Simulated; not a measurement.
# Lu2Mo2C3 (C2/m): melt, quench and glass, part 2 of 4

What does a liquid and a glass of the formula of Lu2Mo2C3 (C2/m) look like? Random packing, a short run at 2760 K, a quench and a relaxation.

DFT PBE, scalar-relativistic, plane waves, PAW. Earlier steps stand in the parts before.

## Step 6: Frames and traces

One step in 10; energies are changes from step 0; msd is the mean square displacement from the start, the centre of mass held:

```
time (fs)  T (K)  potential energy change (meV/atom)  pressure (GPa)  msd C (Å²)  msd Mo (Å²)  msd Lu (Å²)
      0.0   2629                                 0.0            -1.4       0.000        0.000        0.000
     20.0   1669                               103.7            -1.8       0.046        0.005        0.011
     40.0   2765                               168.0             3.6       0.154        0.024        0.028
     60.0   2481                               194.1             6.0       0.194        0.058        0.046
     80.0   3188                               256.3             8.3       0.350        0.130        0.058
    100.0   3393                               233.3             5.9       0.288        0.178        0.071
    120.0   2877                               352.6             8.2       0.207        0.195        0.089
    140.0   2527                               198.9             5.8       0.098        0.188        0.081
    160.0   2428                               188.2             6.8       0.197        0.157        0.079
    180.0   2159                               173.9             5.8       0.231        0.163        0.089
    200.0   2386                               155.3             4.5       0.188        0.211        0.101
    220.0   2209                               252.5             2.8       0.325        0.207        0.100
    240.0   2665                               124.5             0.1       0.360        0.215        0.100
    260.0   2903                               137.1             2.2       0.280        0.245        0.109
    280.0   2098                               240.9             3.3       0.216        0.283        0.131
    300.0   3687                               138.7            -0.5       0.185        0.262        0.141
    320.0   2657                               145.6             0.8       0.263        0.234        0.138
    340.0   2543                               194.4             1.2       0.382        0.222        0.146
    360.0   3062                               170.7            -0.7       0.337        0.218        0.144
    380.0   2692                               126.3             0.2       0.353        0.230        0.153
    400.0   1861                               168.7            -2.4       0.463        0.220        0.176
    420.0   2329                               206.9             3.2       0.622        0.225        0.168
    440.0   2503                               167.8            -0.7       0.679        0.210        0.188
    460.0   2307                               247.6             3.9       0.453        0.253        0.189
    480.0   3391                               181.4             3.2       0.485        0.280        0.217
```

time (fs), T (K) and a bar:
```
      0.0       2629 #################
     20.0       1669 
     42.0       2236 ##########
     62.0       2500 ##############
     84.0       2866 #####################
    104.0       3043 ########################
    126.0       3156 ##########################
    146.0       2484 ##############
    166.0       2907 ######################
    188.0       2100 ########
    208.0       2485 ##############
    230.0       2819 ####################
    250.0       2293 ###########
    272.0       2073 #######
    292.0       2799 ####################
    314.0       3017 #######################
    334.0       2523 ###############
    354.0       2775 ###################
    376.0       2721 ##################
    396.0       1892 ####
    418.0       2823 ####################
    438.0       2648 #################
    460.0       2307 ###########
    480.0       3391 ##############################
```

Bonds that form or break, judged by distance (formed within 1.15 times the sum of covalent radii and held on average over 12 fs, broken when stretched by half; pairs already stretched at the start don't count as bonds):

```
time (fs)   bond   event
    338.0  C6–C7  breaks
    418.0  C6–C7   forms
```

Pair distribution over the second half of the run:

```
r (Å)  g C–C  g C–Lu  g C–Mo
 0.68   0.00    0.00    0.00
 0.84   0.00    0.00    0.00
 1.00   0.00    0.00    0.00
 1.16   0.00    0.00    0.00
 1.32   0.30    0.00    0.00
 1.48   0.70    0.00    0.00
 1.64   0.28    0.00    0.11
 1.80   0.05    0.00    1.35
 1.96   0.05    0.23    3.96
 2.12   0.09    1.03    5.00
 2.28   0.18    3.01    2.83
 2.44   0.21    3.10    1.11
 2.60   0.31    2.13    0.40
 2.76   0.79    1.32    0.17
 2.92   1.22    1.01    0.13
 3.08   1.53    0.69    0.20
 3.24   1.58    0.57    0.24
 3.40   1.54    0.55    0.44
```

First peaks of g(r) (not always the tallest), and, where a minimum follows, the mean number of second-named atoms round a first-named one up to the next minimum:

```
pair  peak (Å)  height  minimum (Å)  neighbours
C–Lu      2.36     3.4            -           -
C–Mo      2.12     5.0         2.92         2.4
```

## Step 7: Snapshots as a file

Positions (Å) and forces (eV/Å):

```xyz
21
Lattice="6.986 0.000 0.000 0.000 6.986 0.000 0.000 0.000 6.986" Properties=species:S:1:pos:R:3:forces:R:3 pbc="T T T" time_fs=96.0 T=2794 dE=5.1492
C     0.965    0.352    1.879   -0.180    0.628   -3.263
C     3.259    0.047    4.323   -1.614   -1.530   -0.194
C     0.884    6.067    5.526   -0.991   -1.152    1.503
C    -0.090    3.902    0.554    3.645   -1.701    2.844
C     5.712    2.355    5.996    1.732    0.252   -0.588
C     4.371    3.507    2.365    0.937   -0.698   -0.109
C     3.679    2.391    2.621   -0.954   -2.139   -0.181
C     4.894    6.312    6.421    2.312   -0.894    1.642
C     1.683    2.269    4.979   -1.858   -0.150    0.909
Lu    0.804    5.793    3.263   -0.348   -2.823    1.566
Lu    3.067    0.632    7.224   -1.043    1.655   -0.339
Lu    4.395    5.537    2.812    0.109    4.380    0.864
Lu    2.143    3.728    1.555   -0.843    0.231   -2.657
Lu    6.211    2.094    1.844    0.159   -0.875   -0.177
Lu    3.763    3.189    4.986    0.422   -2.274   -3.045
Mo   -0.012    5.902    7.419    0.482    5.010   -1.882
Mo    7.090    0.978    5.314   -2.127    0.469    0.579
Mo    2.053    1.265    3.241    4.174    0.760    2.035
Mo    0.477    3.734    5.609    0.629    0.671    0.847
Mo    3.128    5.517    5.844   -0.356    2.211   -2.012
Mo    5.111    4.333    0.031   -4.286   -2.031    1.659
21
Lattice="6.986 0.000 0.000 0.000 6.986 0.000 0.000 0.000 6.986" Properties=species:S:1:pos:R:3:forces:R:3 pbc="T T T" time_fs=192.0 T=2400 dE=3.3496
C     1.069    0.574    1.527   -0.163   -0.575    2.181
C     3.279    0.105    4.586    0.358   -0.236   -1.325
C     0.909    5.919    5.437   -1.449   -0.215    3.178
C    -0.136    4.306    0.991    2.232   -0.743   -0.062
C     5.938    2.362    6.226    0.221    0.326   -2.473
C     4.471    3.489    2.350   -0.843    1.252   -0.780
C     3.775    2.305    2.325    2.277    0.834    0.484
C     4.822    6.156    7.122    0.774    0.227   -0.083
C     1.640    2.403    4.799   -1.145   -1.116   -0.977
Lu    0.763    5.761    3.280    0.996   -0.798   -1.876
Lu    2.646    0.985    7.028    1.359   -1.250   -1.020
Lu    4.456    5.726    2.878   -0.559    0.955   -0.257
Lu    2.143    3.586    1.464   -0.328    1.892   -0.410
Lu    6.192    2.242    1.589    1.380   -2.856    1.323
Lu    3.724    3.087    4.824    3.462    0.034   -1.308
Mo   -0.067    6.157    7.489   -1.846    2.574   -2.196
Mo    7.248    0.932    5.175   -1.722    1.869    1.587
Mo    2.457    1.320    3.240   -3.702   -4.717    0.932
Mo    0.887    3.873    5.843   -2.158    0.274    0.430
Mo    3.122    5.497    5.721    0.376    1.675    1.219
Mo    4.854    4.084    0.153    0.482    0.594    1.433
21
Lattice="6.986 0.000 0.000 0.000 6.986 0.000 0.000 0.000 6.986" Properties=species:S:1:pos:R:3:forces:R:3 pbc="T T T" time_fs=288.0 T=2152 dE=4.6090
C     0.717    0.434    1.374    2.163   -0.988    2.207
C     2.954   -0.320    4.216   -2.682    1.893   -0.257
C    -0.174    5.886    5.303   -0.409   -0.028    2.859
C     0.036    4.095    1.118   -1.068    2.154   -2.424
C     5.600    2.662    5.656    4.831   -1.271    3.449
C     4.107    3.746    2.286    2.746   -2.394   -0.428
C     3.969    2.104    1.945   -0.492    1.335    1.939
C     4.462    6.206    7.792   -1.105    1.410   -3.769
C     1.471    2.360    4.598    0.549    0.742   -0.511
Lu    0.774    5.504    3.447   -0.291    0.093   -2.747
Lu    2.872    0.848    7.013    0.313    0.630    0.797
Lu    4.256    5.898    2.836    3.444   -1.015    0.577
Lu    2.146    3.392    1.629   -2.471    1.442   -1.934
Lu    6.196    2.008    1.653   -0.387    0.587    0.744
Lu    4.012    3.038    4.520   -4.331    0.529   -3.079
Mo   -0.577    6.202    7.474    3.435   -0.667   -2.999
Mo    6.886    1.141    5.036   -2.195    1.017    0.641
Mo    2.123    1.041    3.061   -1.128   -0.050    0.561
Mo    0.520    3.863    5.779   -1.110   -0.143    2.373
Mo    3.349    5.672    5.732   -0.416   -2.512    1.509
Mo    4.774    4.163    0.242    0.604   -2.765    0.492
21
Lattice="6.986 0.000 0.000 0.000 6.986 0.000 0.000 0.000 6.986" Properties=species:S:1:pos:R:3:forces:R:3 pbc="T T T" time_fs=384.0 T=2127 dE=3.4102
C     0.940   -0.055    1.785   -0.348    1.174   -0.627
C     2.801   -0.233    4.750   -0.573    3.655   -4.182
C     0.562    5.719    5.555   -0.133    0.708   -0.733
C     0.120    4.130    0.921   -0.028   -0.050    1.416
C     5.659    2.361    6.373    0.638   -1.486   -1.456
C     4.121    3.739    2.640    1.480    0.524   -1.512
C     4.074    1.424    2.424   -2.451    0.935    0.831
C     4.710    6.015    7.075   -5.897    0.141    0.545
C     1.065    2.470    4.337    0.322   -1.455   -1.064
Lu    0.265    5.411    3.321    0.983   -2.161   -0.935
Lu    2.842    0.623    7.268    0.318   -0.426   -1.278
Lu    4.323    6.147    2.826   -1.151   -0.930   -0.400
Lu    2.387    3.432    1.113   -2.523   -0.041    3.097
Lu    6.249    1.786    1.849    1.485    1.161    0.017
Lu    4.075    2.694    4.555   -1.087   -0.448    0.403
Mo   -0.518    6.146    7.204    6.065   -1.536    2.676
Mo    6.796    1.076    5.273    0.684    0.055    0.121
Mo    1.965    0.953    3.065   -0.101    0.709    2.329
Mo    0.411    3.700    5.944   -0.477    1.167   -0.345
Mo    3.225    5.367    5.722    0.027   -3.357    2.812
Mo    4.801    3.828    0.415    2.767    1.662   -1.715
21
Lattice="6.986 0.000 0.000 0.000 6.986 0.000 0.000 0.000 6.986" Properties=species:S:1:pos:R:3:forces:R:3 pbc="T T T" time_fs=480.0 T=3391 dE=3.8099
C     1.257    0.008    1.522   -3.204   -2.247    0.252
C     3.118   -0.263    4.393   -1.269   -0.009    0.078
C     0.675    5.797    5.854    1.501    0.525   -2.764
C    -0.027    4.106    1.397    0.486    1.099   -1.670
C     5.562    2.006    6.190    2.261   -0.717    0.235
C     4.533    2.699    2.109    0.614    2.617   -1.703
C     3.832    1.658    2.464   -1.922   -2.623   -0.297
C     4.279    5.907    7.049    2.223   -1.849    1.782
C     0.806    2.438    4.257    0.438    0.727   -0.531
Lu    0.678    5.330    3.321    0.435   -1.044    1.909
Lu    2.689    0.674    7.065    1.363   -0.329   -0.918
Lu    4.552    6.294    2.566   -2.068   -0.227    0.526
Lu    2.512    3.447    1.379   -0.908    1.591    1.600
Lu    6.679    1.885    1.771   -0.224   -0.017    0.009
Lu    3.837    2.433    4.756   -0.243    0.076   -0.722
Mo   -0.489    5.911    7.356   -0.920    1.891    2.943
Mo    7.203    1.012    5.404   -1.909   -0.699   -0.375
Mo    1.717    0.943    3.042    5.642    1.160    2.369
Mo    0.673    3.847    6.243   -0.434   -2.588   -2.360
Mo    2.978    5.109    5.830    0.097    1.651   -1.578
Mo    5.165    3.603    0.233   -1.958    1.012    1.215
```

## Step 8: The quench, with velocities drawn anew

Contents of input.yaml:

```yaml
crystal:
  lattice:
    - [6.9857949224, 0.0, 0.0]
    - [0.0, 6.9857949224, 0.0]
    - [0.0, 0.0, 6.9857949224]
  atoms:
    - { symbol: C, position: [0.1800015465, 0.0011668383, 0.2178040396] }
    - { symbol: C, position: [0.4463084778, 0.9622838359, 0.6288497758] }
    - { symbol: C, position: [0.0966901044, 0.8298823197, 0.8379856709] }
    - { symbol: C, position: [0.9961422163, 0.5877513239, 0.1999704426] }
    - { symbol: C, position: [0.7961545215, 0.2871871446, 0.8860962162] }
    - { symbol: C, position: [0.6488883708, 0.3863453727, 0.3018489101] }
    - { symbol: C, position: [0.5486126883, 0.2373941245, 0.3527432088] }
    - { symbol: C, position: [0.6125027332, 0.8455168604, 0.0089871572] }
    - { symbol: C, position: [0.1153986882, 0.3490564599, 0.6094193383] }
    - { symbol: Lu, position: [0.0970505802, 0.7630008727, 0.4753511163] }
    - { symbol: Lu, position: [0.3849351148, 0.0964751211, 0.011322229] }
    - { symbol: Lu, position: [0.6515687286, 0.9009567172, 0.367259978] }
    - { symbol: Lu, position: [0.3596120559, 0.4934373403, 0.1973951469] }
    - { symbol: Lu, position: [0.9560461196, 0.2698123279, 0.2534867187] }
    - { symbol: Lu, position: [0.5492100971, 0.3482208122, 0.6808613759] }
    - { symbol: Mo, position: [0.9299601436, 0.846186875, 0.0529937857] }
    - { symbol: Mo, position: [0.031153983, 0.144821083, 0.7736027203] }
    - { symbol: Mo, position: [0.2457375882, 0.1349782331, 0.4354018489] }
    - { symbol: Mo, position: [0.0963061914, 0.5507470363, 0.8937190824] }
    - { symbol: Mo, position: [0.4263037391, 0.7314104689, 0.834500879] }
    - { symbol: Mo, position: [0.7394210019, 0.5158229222, 0.033323503] }
basis:
  ecutwfc: 420
kpoints:
  mp_grid: { grid: [1, 1, 1] }
hamiltonian:
  xc: pbe
scf:
  occupations: { method: gaussian, width: 0.1 }
  convergence: { dr2_threshold: 1.0e-06 }
output:
  forces: true
  stress: true
  eigenvalues: true
md:
  timestep: 2.0
  n_steps: 240
  ensemble: nvt_langevin
  friction: 0.04
  temperature: 2760
  initial_velocities: maxwell_boltzmann
  seed: 984476
  temperature_schedule: [{ n_steps: 240, end_temperature: 300 }]
```

The run is started by

```sh
$ dft run input.yaml --threads 8 --pin off --max-ram 14336MiB --backend cpu --events-out ev --progress --plain --runs-dir out
```

Output (excerpt; [...] marks lines left out):

```text
Warning: md: disabling space-group detection — thermal motion breaks the input geometry's symmetry, so no spatial operation reduces the k-mesh or symmetrises the density; time reversal is kept, so that k and −k are solved as one point where they differ and the mesh holds both, and exact [...]
Warning: scf.convergence.dr2_threshold = 1e-6 eV is looser than this run's default, which is 1e-7 eV or tighter. The error in the forces grows as the threshold's square root, so leave the key out unless less accurate forces are enough
Warning: output.stress: scf.convergence.dr2_threshold = 1e-6 eV is looser than the 2.1e-9 eV advised for a printed stress (1e-10 eV for each atom of the cell: 21). What an SCF threshold leaves in a stress goes as its square root, and in the free energy as the threshold itself, and one [...]
Warning: RAYON_NUM_THREADS=8 ignored (pool sized by the plan → 8); use --threads N
[...]
md step     0: t =     0.00 fs  T =  2628.6 K (target 2760.0 K)  F+E_penalty+E_count = -120380.60956884 eV  E_kin = 7.135152 eV  P_inst = 2.5680 GPa  (12 SCF iters)
[...]
md step     9: t =    18.00 fs  T =  2481.3 K (target 2672.9 K)  F+E_penalty+E_count = -120379.39023940 eV  E_kin = 6.735356 eV  P_inst = -0.5644 GPa  (9 SCF iters)
[...]
md step    18: t =    36.00 fs  T =  2328.5 K (target 2580.6 K)  F+E_penalty+E_count = -120379.62641160 eV  E_kin = 6.320743 eV  P_inst = 3.7676 GPa  (8 SCF iters)
[...]
md step    27: t =    54.00 fs  T =  2571.1 K (target 2488.4 K)  F+E_penalty+E_count = -120380.90370337 eV  E_kin = 6.979142 eV  P_inst = 5.8428 GPa  (9 SCF iters)
[...]
md step    36: t =    72.00 fs  T =  2437.8 K (target 2396.1 K)  F+E_penalty+E_count = -120380.98600636 eV  E_kin = 6.617197 eV  P_inst = 3.1139 GPa  (9 SCF iters)
md step    37: t =    74.00 fs  T =  2361.0 K (target 2385.9 K)  F+E_penalty+E_count = -120380.90939250 eV  E_kin = 6.408912 eV  P_inst = 2.8834 GPa  (9 SCF iters)
```

## Step 9: The output, continued: quench, thermostat set-point from 2760 to 300 K

The log, continued (excerpt; [...] marks lines left out):

```text
md step    38: t =    76.00 fs  T =  2227.1 K (target 2375.6 K)  F+E_penalty+E_count = -120380.84808494 eV  E_kin = 6.045371 eV  P_inst = 2.7786 GPa  (8 SCF iters)
[...]
md step    68: t =   136.00 fs  T =  2080.7 K (target 2068.1 K)  F+E_penalty+E_count = -120381.29591822 eV  E_kin = 5.648069 eV  P_inst = 0.5448 GPa  (7 SCF iters)
[...]
md step   128: t =   256.00 fs  T =  1582.2 K (target 1453.1 K)  F+E_penalty+E_count = -120381.59365148 eV  E_kin = 4.294884 eV  P_inst = -6.0749 GPa  (7 SCF iters)
[...]
md step   156: t =   312.00 fs  T =  1091.8 K (target 1166.1 K)  F+E_penalty+E_count = -120382.47518094 eV  E_kin = 2.963632 eV  P_inst = -0.3041 GPa  (6 SCF iters)
md step   157: t =   314.00 fs  T =  1194.1 K (target 1155.9 K)  F+E_penalty+E_count = -120382.47994526 eV  E_kin = 3.241255 eV  P_inst = -0.3441 GPa  (7 SCF iters)
```

## Step 10: The log goes on: quench, thermostat set-point from 2760 to 300 K

The log, continued (excerpt; [...] marks lines left out):

```text
md step   158: t =   316.00 fs  T =  1145.8 K (target 1145.6 K)  F+E_penalty+E_count = -120382.37786672 eV  E_kin = 3.110267 eV  P_inst = -0.4665 GPa  (6 SCF iters)
[...]
md step   178: t =   356.00 fs  T =  1111.0 K (target 940.6 K)  F+E_penalty+E_count = -120382.86988279 eV  E_kin = 3.015874 eV  P_inst = -1.9956 GPa  (6 SCF iters)
[...]
  atom   7  C     -0.72711188    -0.61333301     0.26641445
  atom   8  C      0.09656119    -0.06502107    -0.67168250
[...]
--- Stress (GPa, compression-positive) ---
       -3.202711      -0.465143      -2.501876
       -0.465144      -5.689474      -1.531121
       -2.501877      -1.531121      -2.673360
  P = ⅓ Tr σ = -3.8552 GPa (-38.552 kbar)
--- Band table (eV) ---
[...]
--- MD trajectory: 240 steps, t = 0.0 → 480.0 fs ---
  final state: T = 443.5 K   F+E_penalty+E_count = -120385.68441861 eV   E_kin = 1.203977 eV
```

Wall time 8.9 min (8 threads of Arm Neoverse N1, shared host); peak memory 0.63 GiB.

## Step 11: Frames and traces

One step in 13; energies are changes from step 0; msd is the mean square displacement from the start, the centre of mass held:

```
time (fs)  T (K)  potential energy change (meV/atom)  pressure (GPa)  msd C (Å²)  msd Lu (Å²)  msd Mo (Å²)
      0.0   2629                                 0.0             2.6       0.000        0.000        0.000
     26.0   3006                                35.4             2.6       0.145        0.021        0.021
     52.0   2713                               -21.7             5.2       0.135        0.055        0.063
     78.0   2007                                -8.9             2.6       0.176        0.118        0.069
    104.0   2669                               -20.1             1.3       0.185        0.135        0.116
    130.0   2150                               -35.2             1.2       0.192        0.153        0.146
    156.0   2107                               -56.4            -1.7       0.224        0.160        0.155
    182.0   2582                               -65.0             0.0       0.222        0.191        0.151
    208.0   1600                               -55.3            -0.6       0.242        0.223        0.177
    234.0   2311                                21.0            -6.1       0.260        0.259        0.190
    260.0   1918                               -61.5            -4.2       0.325        0.283        0.172
    286.0   1207                               -66.7            -3.0       0.377        0.306        0.158
    312.0   1092                               -88.8            -0.3       0.361        0.339        0.148
    338.0   1025                               -88.8            -1.5       0.266        0.320        0.164
    364.0    923                              -111.9            -3.0       0.301        0.275        0.173
    390.0   1186                              -137.6            -3.2       0.285        0.221        0.165
    416.0   1038                              -187.6            -5.3       0.225        0.185        0.134
    442.0    786                              -219.2            -5.4       0.301        0.169        0.130
    468.0    535                              -228.3            -4.7       0.295        0.175        0.152
    480.0    444                              -241.7            -3.5       0.286        0.174        0.148
```

time (fs), T (K) and a bar:
```
      0.0       2629 #########################
     20.0       2589 #########################
     42.0       2449 #######################
     62.0       3037 ##############################
     84.0       2005 ##################
    104.0       2669 ##########################
    126.0       2117 ###################
    146.0       1802 ################
    166.0       1832 ################
    188.0       2708 ##########################
    208.0       1600 #############
    230.0       1978 ##################
    250.0       1608 #############
    272.0       1581 #############
    292.0       1543 #############
    314.0       1194 #########
    334.0        966 ######
    354.0       1073 #######
    376.0        826 ####
    396.0       1412 ###########
    418.0        954 ######
    438.0        591 ##
    460.0        466 
    480.0        444
```

Pair distribution over the second half of the run:

```
r (Å)  g C–C  g C–Lu  g C–Mo
 0.68   0.00    0.00    0.00
 0.84   0.00    0.00    0.00
 1.00   0.00    0.00    0.00
 1.16   0.00    0.00    0.00
 1.32   1.62    0.00    0.00
 1.48   0.86    0.00    0.00
 1.64   0.00    0.00    0.00
 1.80   0.00    0.00    0.62
 1.96   0.01    0.02    3.51
 2.12   0.08    0.43    5.90
 2.28   0.17    2.96    3.10
 2.44   0.13    3.91    0.59
 2.60   0.24    2.72    0.29
 2.76   0.60    1.08    0.23
 2.92   0.83    1.00    0.23
 3.08   1.53    0.73    0.25
 3.24   2.04    0.68    0.52
 3.40   1.73    0.54    0.55
```

First peaks of g(r) (not always the tallest), and, where a minimum follows, the mean number of second-named atoms round a first-named one up to the next minimum:

```
pair  peak (Å)  height  minimum (Å)  neighbours
 C–C      1.40     1.9         1.64         0.2
C–Lu      2.36     4.0            -           -
C–Mo      2.12     5.9         2.76         2.3
```

(Part 2 of 4 ends here.)
